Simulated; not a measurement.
# Br: properties of a relaxed candidate, part 2 of 3

The task, for Br: see whether it has a gap, which orbitals make up the states near it and how charge is shared, tighten the relaxation, compute its phonons and repeat the electronic structure at other levels of theory.

DFT PBE, scalar-relativistic, plane waves, PAW. Earlier steps stand in the parts before.

### 4 Relaxing to 0.001 eV/Å, on the response runs' mesh and smearing

Contents of input.yaml:

```yaml
crystal:
  lattice:
    - [2.8690640849, 0.0, 0.0]
    - [0.0, 2.8690640849, 0.0]
    - [0.0, 0.0, 23.8]
  atoms:
    - { symbol: Br, position: [0.5, 0.5, 0.2941176471] }
  periodic: [true, true, false]
basis:
  ecutwfc: 420
kpoints:
  mp_grid: { grid: [20, 20, 1] }
hamiltonian:
  xc: pbe
scf:
  occupations: { method: fermi_dirac, width: 0.15 }
output:
  forces: true
  stress: true
  eigenvalues: true
  write_density: true
  write_potential: true
  elf: true
  volumetric_format: npy
relax:
  adjacent_minimum: "off"
  f_tol: 0.001
  max_steps: 60
  cell: { stress_2d_tol: 0.005 }
```

On the command line:

```
$ dft run input.yaml --threads 1 --pin off --max-ram 2048MiB --backend cpu --events-out ev --progress --plain --runs-dir out
```

The log of the run, shortened:

```text
Warning: RAYON_NUM_THREADS=1 ignored (pool sized by the plan → 1); use --threads N
[...]
Pseudopotentials: kind: paw
Pseudopotential: Br, paw, valence charge 7, recommended cutoff 420 eV (normal), Br.paw
Functional definition: PBE
[...]
Crystal: 1 atoms, lattice volume = 195.910 Å³
Basis set: ecut = 420 eV, 3843 PW (Γ), exchange–correlation on 40×40×320 points (8 copies of the dense FFT grid, shifted against one another)
[...]
  ° read free of the cell's end (the report's vacuum.weakly_bound_levels)
--- Relaxed structure (3 steps of the walk, 3 accepted, 1 SCFs on fresh bases) ---
  F+E_penalty+E_count = -2783.01984877 eV   max|allowed force component| = 0.000e0 eV/Å   (the final SCF, on the basis selected at the relaxed cell)
  cell:  # Å, volume = 196.5173 Å³
    - [2.8735046634145096, 0.0, 0.0]
    - [0.0, 2.8735046634145096, 0.0]
    - [0.0, 0.0, 23.8]
  atoms:
    - { symbol: Br, position: [0.5, 0.5, 0.29411764710000005] }
```

It took 41 s on 1 thread of Arm Neoverse V1, shared host; peak memory 0.45 GiB.

The steps of the relaxation:

| step | energy from step 1 (eV/cell) | largest force component (eV/Å) | area (Å²) |
| --- | --- | --- | --- |
| 1 | 0.0000 | 0.0000 | 8.232 |
| 2 | 0.0000 | 0.0000 | 8.245 |
| 3 | -0.0001 | 0.0000 | 8.257 |
| 4 | -0.0001 | 0.0000 | 8.257 |

Step 1 is the start. The plane-wave basis is chosen anew at step 4, where the geometry repeats and the energy can jump.

|  | before | after |
| --- | --- | --- |
| a (Å) | 2.869 | 2.874 |
| b (Å) | 2.869 | 2.874 |
| γ (°) | 90.0 | 90.0 |
| area (Å²/atom) | 8.23 | 8.26 |
| thickness between outermost nuclei (Å) | 0.00 | 0.00 |
| shortest distance (Å) | 2.869 | 2.874 |
| layer group | p4/mmm (No. 61) | p4/mmm (No. 61) |

Density in a lattice plane of the grid's cell (edges 2.87 and 23.80 Å, at 0.500 of the third edge), which holds Br.

Ten even steps from '0' (0.00 e/Å³) to '9' (1.02 e/Å³):
```
000000
000000
000000
000000
000000
000000
000000
000000
000000
000000
000000
000000
001110
269396
013531
000000
000000
000000
000000
000000
```
Columns run along the first of these edges and rows up along the second, over one cell in 6 and 20 even steps from the bottom left corner. Atoms in the plane (fractional): Br at (0.50, 0.29).

ELF in the same plane.

Values, 12 rows by 6 columns:
```
0.00 0.00 0.00 0.00 0.00 0.00
0.00 0.00 0.00 0.00 0.00 0.00
0.00 0.00 0.00 0.00 0.00 0.00
0.00 0.00 0.00 0.00 0.00 0.00
0.00 0.00 0.00 0.00 0.00 0.00
0.00 0.00 0.00 0.00 0.00 0.00
0.00 0.00 0.01 0.02 0.01 0.00
0.12 0.59 0.90 0.93 0.90 0.59
0.10 0.53 0.88 0.92 0.88 0.53
0.00 0.00 0.01 0.01 0.01 0.00
0.00 0.00 0.00 0.00 0.00 0.00
0.00 0.00 0.00 0.00 0.00 0.00
```
Columns run along the first of these edges and rows up along the second, over one cell in 6 and 12 even steps from the bottom left corner. Atoms in the plane (fractional): Br at (0.50, 0.29).

Both are smooth fields of the valence electrons: close to the nuclei they are not physical.

The highest ELF values outside the cores: 0.94 beside Br, off the lines to its neighbours, 0.8 Å from Br.

### 5 Phonons on a q mesh

Contents of input.yaml:

```yaml
crystal:
  lattice:
    - [2.8735046634, 0.0, 0.0]
    - [0.0, 2.8735046634, 0.0]
    - [0.0, 0.0, 23.8]
  atoms:
    - { symbol: Br, position: [0.5, 0.5, 0.2941176471] }
  periodic: [true, true, false]
basis:
  ecutwfc: 420
kpoints:
  mp_grid: { grid: [20, 20, 1] }
hamiltonian:
  xc: pbe
scf:
  occupations: { method: fermi_dirac, width: 0.15 }
output:
  eigenvalues: true
phonons:
  method: dfpt
  eigenvectors: true
  qmesh: [2, 2, 1]
  temperatures: { t_max: 1000, t_step: 100 }
  qpath:
    path:
      - [[0.0, 0.0, 0.0], [0.0, 0.5, 0.0], [0.5, 0.5, 0.0], [0.0, 0.0, 0.0], [0.0, 0.0, 0.5], [0.0, 0.5, 0.5], [0.5, 0.5, 0.5], [0.0, 0.0, 0.5]]
      - [[0.0, 0.5, 0.0], [0.0, 0.5, 0.5]]
      - [[0.5, 0.5, 0.0], [0.5, 0.5, 0.5]]
    npoints: 8
```

On the command line:

```
$ dft run input.yaml --threads 1 --pin off --max-ram 2048MiB --backend cpu --events-out ev --progress --plain --runs-dir out
```

The log of the run:

```text
Warning: crystal.symmetry: narrowed to the stabiliser of the run's FFT grids — unitary ops 16 → 8. A phonons.method: dfpt run fills in the rows of the dynamical matrix that it does not solve by its symmetry operations, which is exact only for operations that map its FFT grids onto themselves: filled in by any other, the frequencies could depend on the order in which like atoms are typed, or, by more than the grids' own error, on where the crystal sits among the grids' points. Excluded: 8 operations. The run can therefore solve more perturbations, solve them on more k-points, or both, and cost more. What has been solved is averaged at the end over the group as it would stand without this narrowing, so modes that an excluded operation of that group ties stay degenerate at the zone centre, at a listed wavevector and on phonons.qmesh. The frequencies solved at two wavevectors that only an excluded operation relates can part slightly; on phonons.qmesh the dispersion is of the mean of their matrices. The dense grid has 20×20×160 points. For the translation: 8 operations, by (0, 0, 0.58823529) in fractions of the vectors along which the grid is laid, which is no whole number of grid spacings to 0.0001 of a spacing. Where that is a fraction whose denominator has no prime factor over 5 and divides a length that a grid can have (4096 at the most), another basis.ecutrho_ratio of 4 or more, another basis.ecutwfc, or accuracy: high, or medium where the input is at high, can give a grid that fits it (a half needs an even number of points, a quarter a multiple of four); the run can then solve fewer perturbations, or solve them on fewer k-points, but it stands on another grid, and a grid that fits is not thereby better converged. Where it is not, no grid fits. A small offset from such a fraction is changed by typing the atoms to more digits, or about another origin; another origin leaves a centring's translation as it is, and the part of a screw's or a glide's along its axis or plane. phonons.method: fd is no sure way round: it reduces its displacements by the same operations, its group is not narrowed and it draws no notice of that. dft run --dry-run shows the grid and draws this notice; the count of symmetry operations that it prints for the crystal is that of the run's own SCF. More: phonons.method in the input reference, under Limitations
Warning: RAYON_NUM_THREADS=1 ignored (pool sized by the plan → 1); use --threads N
[... 8 set-up lines as earlier in the session ...]
Crystal: 1 atoms, lattice volume = 196.517 Å³
Basis set: ecut = 420 eV, 3851 PW (Γ), exchange–correlation on 40×40×320 points (8 copies of the dense FFT grid, shifted against one another)
Bands: 8, of which v1, the nominal top of the filled ones, is band 4 counted from 1 (3 counted from 0)
[... 1 set-up line as earlier in the session ...]
k-points: 66 of 400 (irreducible under 8 space group operations)
[... 6 set-up lines as earlier in the session ...]
SCF iter   1: F=—  HF=-2783.019128 eV  |F-HF|=—  |Δ(HF+E_count)|=         —  Δρ=4.00e-4  dr2=5.05e-4  ethr=1.77e-3  ⟨swp⟩=9.9  Hψ=5785  notcnv=0
preconditioner: auto → LDOS  [metal: Δε(μ)=0.031 eV  Ē_g=12.762 eV  σ=0.150 eV  W_gap=0.05  n_scr=10 (ndim 8)  ℏωp=6.8 eV  f_vac=0.799  D(μ)=0.57/eV (n_scr^D=4)  β→1.0]
SCF iter   2: F=—  HF=-2783.019856 eV  |F-HF|=—  |Δ(HF+E_count)|=   7.29e-4  Δρ=9.12e-5  dr2=2.49e-5  ethr=7.21e-6  ⟨swp⟩=3.7  Hψ=1839  notcnv=0
SCF iter   3: F=—  HF=-2783.019848 eV  |F-HF|=—  |Δ(HF+E_count)|=   8.15e-6  Δρ=2.96e-5  dr2=2.04e-6  ethr=3.55e-7  ⟨swp⟩=2.6  Hψ=872  notcnv=0
SCF iter   4: F=—  HF=-2783.019849 eV  |F-HF|=—  |Δ(HF+E_count)|=   1.19e-6  Δρ=6.05e-6  dr2=1.12e-7  ethr=2.91e-8  ⟨swp⟩=3.0  Hψ=913  notcnv=0
SCF iter   5: F=—  HF=-2783.019849 eV  |F-HF|=—  |Δ(HF+E_count)|=   7.31e-7  Δρ=1.45e-6  dr2=5.67e-9  ethr=1.60e-9  ⟨swp⟩=2.8  Hψ=909  notcnv=0
SCF iter   6: F=—  HF=-2783.019849 eV  |F-HF|=—  |Δ(HF+E_count)|=   2.28e-9  Δρ=2.07e-7  dr2=1.08e-10  ethr=8.10e-11  ⟨swp⟩=2.9  Hψ=937  notcnv=0
SCF iter   7: F=-2783.019849 eV  HF=-2783.019849 eV  |F-HF|=1.82e-12  |Δ(HF+E_count)|=  1.92e-10  Δρ=1.17e-8  dr2=2.86e-13  ethr=1.00e-12  ⟨swp⟩=14.8  Hψ=4825  notcnv=0
SCF 1 converged in 7 iterations: F = -2783.019849 eV  dr2 = 2.86e-13
NSCF: frozen V_eff on 66 k-points
WARN: eigensolver did not converge in 12 slots of this pass, the one above among them; of largest residual over every band (k=65): 1 band(s) unlocked (lowest unlocked band 7, counted from 0; max residual 2.97e-3 eV among the unlocked bands, 2.97e-3 eV over every band); of lowest unlocked band (k=9): band 7
NSCF: frozen V_eff on 121 k-points
DFPT response loops at q = (0, 0, 0) (fractional): preconditioner auto → none (partly filled bands, converged f_vac=0.800); β = 0.50; Broyden in place of MSR1
NSCF: frozen V_eff on 242 k-points
DFPT response loops at q = (0, -0.5, 0) (fractional): mixed as the last ones told, above
NSCF: frozen V_eff on 242 k-points
DFPT response loops at q = (-0.5, -0.5, 0) (fractional): mixed as the last ones told, above
SCF converged after 7 iterations
Free energy (F): -2783.019849 eV
Harris-Foulkes:  -2783.019849 eV  (|F-HF|=1.82e-12)
Internal energy: -2782.979170 eV  (E = F + TS)
E sigma→0 (E₀):  -2782.999510 eV
Entropy (-TS):   -0.040679 eV (-40.679 meV/atom)
Fermi energy:    -6.160112 eV
--- Per-component energies (eV) ---
  E_band       = -85.360749
  E_kinetic    = 130.964720
  E_local      = -3012.794301  (includes V_loc(G=0)·N_el)
  E_nonlocal   = 70.226791
  E_hartree    = 1419.646923
  E_xc         = -262.416554
  E_vxc        = -100.997516  (∫ρ·V_xc dr)
  E_paw        = -2247.072330  (= ΣΔE_a)
  E_vpaw       = -12.054302  (= ΣTr[D̂ρ^β])
  E_aug_tail   = -0.000000  (compensation charges beyond the density's cutoff)
  E_ewald      = 1118.465581
  E_smearing   = -0.040679  (= −TS)
  E_closure    = -0.000000  (closes the sum)
  Σ components = -2783.019849   (vs F -2783.019849, Δ=0.00e0)
--- Band table (eV; the first three rows and the last of 66) ---
  k-point 0: bands = ["-22.1039", "-9.4712", "-5.3161", "-5.3161", "-1.0980 (-1.0982°)", "-0.1815 (-0.1988°)", "0.5076", "0.8232"]
  k-point 1: bands = ["-22.0761", "-9.4424", "-5.5775", "-5.2962", "-1.0471 (-1.0473°)", "-0.1392 (-0.1561°)", "0.5543", "0.8663"]
  k-point 2: bands = ["-21.9941", "-9.3575", "-6.2552", "-5.2379", "-0.9010 (-0.9012°)", "-0.0128 (-0.0288°)", "0.6928", "0.9949"]
  k-point 65: bands = ["-19.2428", "-10.3281", "-10.3281", "-6.7104", "-0.4419", "3.7085", "3.7085", "6.8362"]
  ° read free of the cell's end (the report's vacuum.weakly_bound_levels)
--- Phonons (Γ-DFPT): 2 representative perturbations + reference (Σ response iterations 9) ---
  ASR residual: 3.826e-4 → 0.000e0 eV/Å²; symmetrization residual: 1.354e-14 eV/Å²
  The last average, over the group as it would stand without the narrowing to the FFT grids, took up to 0.000e0 eV/Å² of the zone centre's force constants
  ASR residual per site (eV/Å²): 3.83e-4
  Γ frequencies (cm⁻¹): 0.00 0.00 0.00
--- Phonons (arbitrary-q DFPT): 3 irreducible q on the 2×2×1 mesh ---
  q = [0.0000, 0.0000, 0.0000] (star 1, of the zone-centre solve; hermiticity 3.29e-13, symmetrization 3.54e-11, taken by the last average 0.00e0): 0.00 0.00 0.00
  q = [0.0000, -0.5000, 0.0000] (star 2, 3 solved perturbations on 121 of 400 k-point pairs; hermiticity 1.40e-9, symmetrization 6.70e-10, taken by the last average 4.61e-21): 60.34 75.38 172.70
  q = [-0.5000, -0.5000, 0.0000] (star 1, 2 solved perturbations in 187 linear systems a pass and spin channel, the states on 121 of 400 k-point pairs; hermiticity 1.27e-10, symmetrization 8.86e-11, taken by the last average 1.71e-16): 92.20 187.90 187.90
  sum rule: each row above includes the acoustic sum rule's correction from the zone centre's row sums; it moved no ω² by more than (1.14 cm⁻¹)²
  mesh force constants: q→R imaginary residual 0.00e0; ASR residual 3.826e-4 → 0.000e0 eV/Å²; symmetrization residual 1.776e-15 eV/Å²
  interpolated dispersion: 75 rows × 3 modes
  density of states and harmonic sums: on the 22×22×1 q-mesh, interpolated from the force constants of a 2×2×1 supercell (no non-analytic term)
  largest difference from the sums on the solved wave vectors: F 1.67e-1 eV, S 2.31e-4 and C_V 6.41e-5 eV/K
  zero-point energy: 0.019192 eV/cell   skipped modes (ω ≤ 0): 3   left out of the sums: 2.07e-3 of the cell's modes: C_V's classical limit lies that fraction below 3 k_B per atom; for a crystal, a wire or a layer, F and S can be off by more, and a phonons.interpolated_qmesh denser along its periods is the remedy for the sampling
```

Wall time 88 s (1 thread of Arm Neoverse V1, shared host); peak memory 0.73 GiB.

From phbands.tsv, interpolated from the 2×2×1 mesh, the frequencies at the labelled points (cm⁻¹; i: imaginary):

```
point  frequencies
    X    60 75 173
    M   92 188 188
    Z     ≈0 ≈0 ≈0
    R    60 75 173
    A   92 188 188
```

Phonon density of states in bins of 10 cm⁻¹:

bin centre (cm⁻¹), share of modes (%) and a bar:
```
        5        0.4 
       15        1.3 ###
       25        2.5 ######
       35        3.6 #########
       45        5.3 ##############
       55        8.7 ########################
       65       10.7 ##############################
       75        9.9 ############################
       85        8.2 #######################
       95        4.3 ###########
      105        3.5 #########
      115        3.5 #########
      125        3.7 ##########
      135        3.9 ##########
      145        4.3 ############
      155        5.1 ##############
      165        6.7 ##################
      175        9.3 ##########################
      185        5.1 ##############
```

Harmonic thermodynamics from phthermo.tsv, per atom:

| T (K) | F_vib (meV) | S (k_B) | C_V (k_B) |
| --- | --- | --- | --- |
| 0 | 19.2 | 0.00 | 0.00 |
| 100 | 9.5 | 2.53 | 2.44 |
| 200 | -21.0 | 4.38 | 2.83 |
| 300 | -64.1 | 5.55 | 2.92 |
| 400 | -115.7 | 6.39 | 2.95 |
| 500 | -173.8 | 7.05 | 2.97 |
| 600 | -237.0 | 7.60 | 2.98 |
| 700 | -304.5 | 8.05 | 2.98 |
| 800 | -375.6 | 8.45 | 2.98 |
| 900 | -450.0 | 8.80 | 2.99 |
| 1000 | -527.3 | 9.12 | 2.99 |

(Continued in part 3 of 3.)
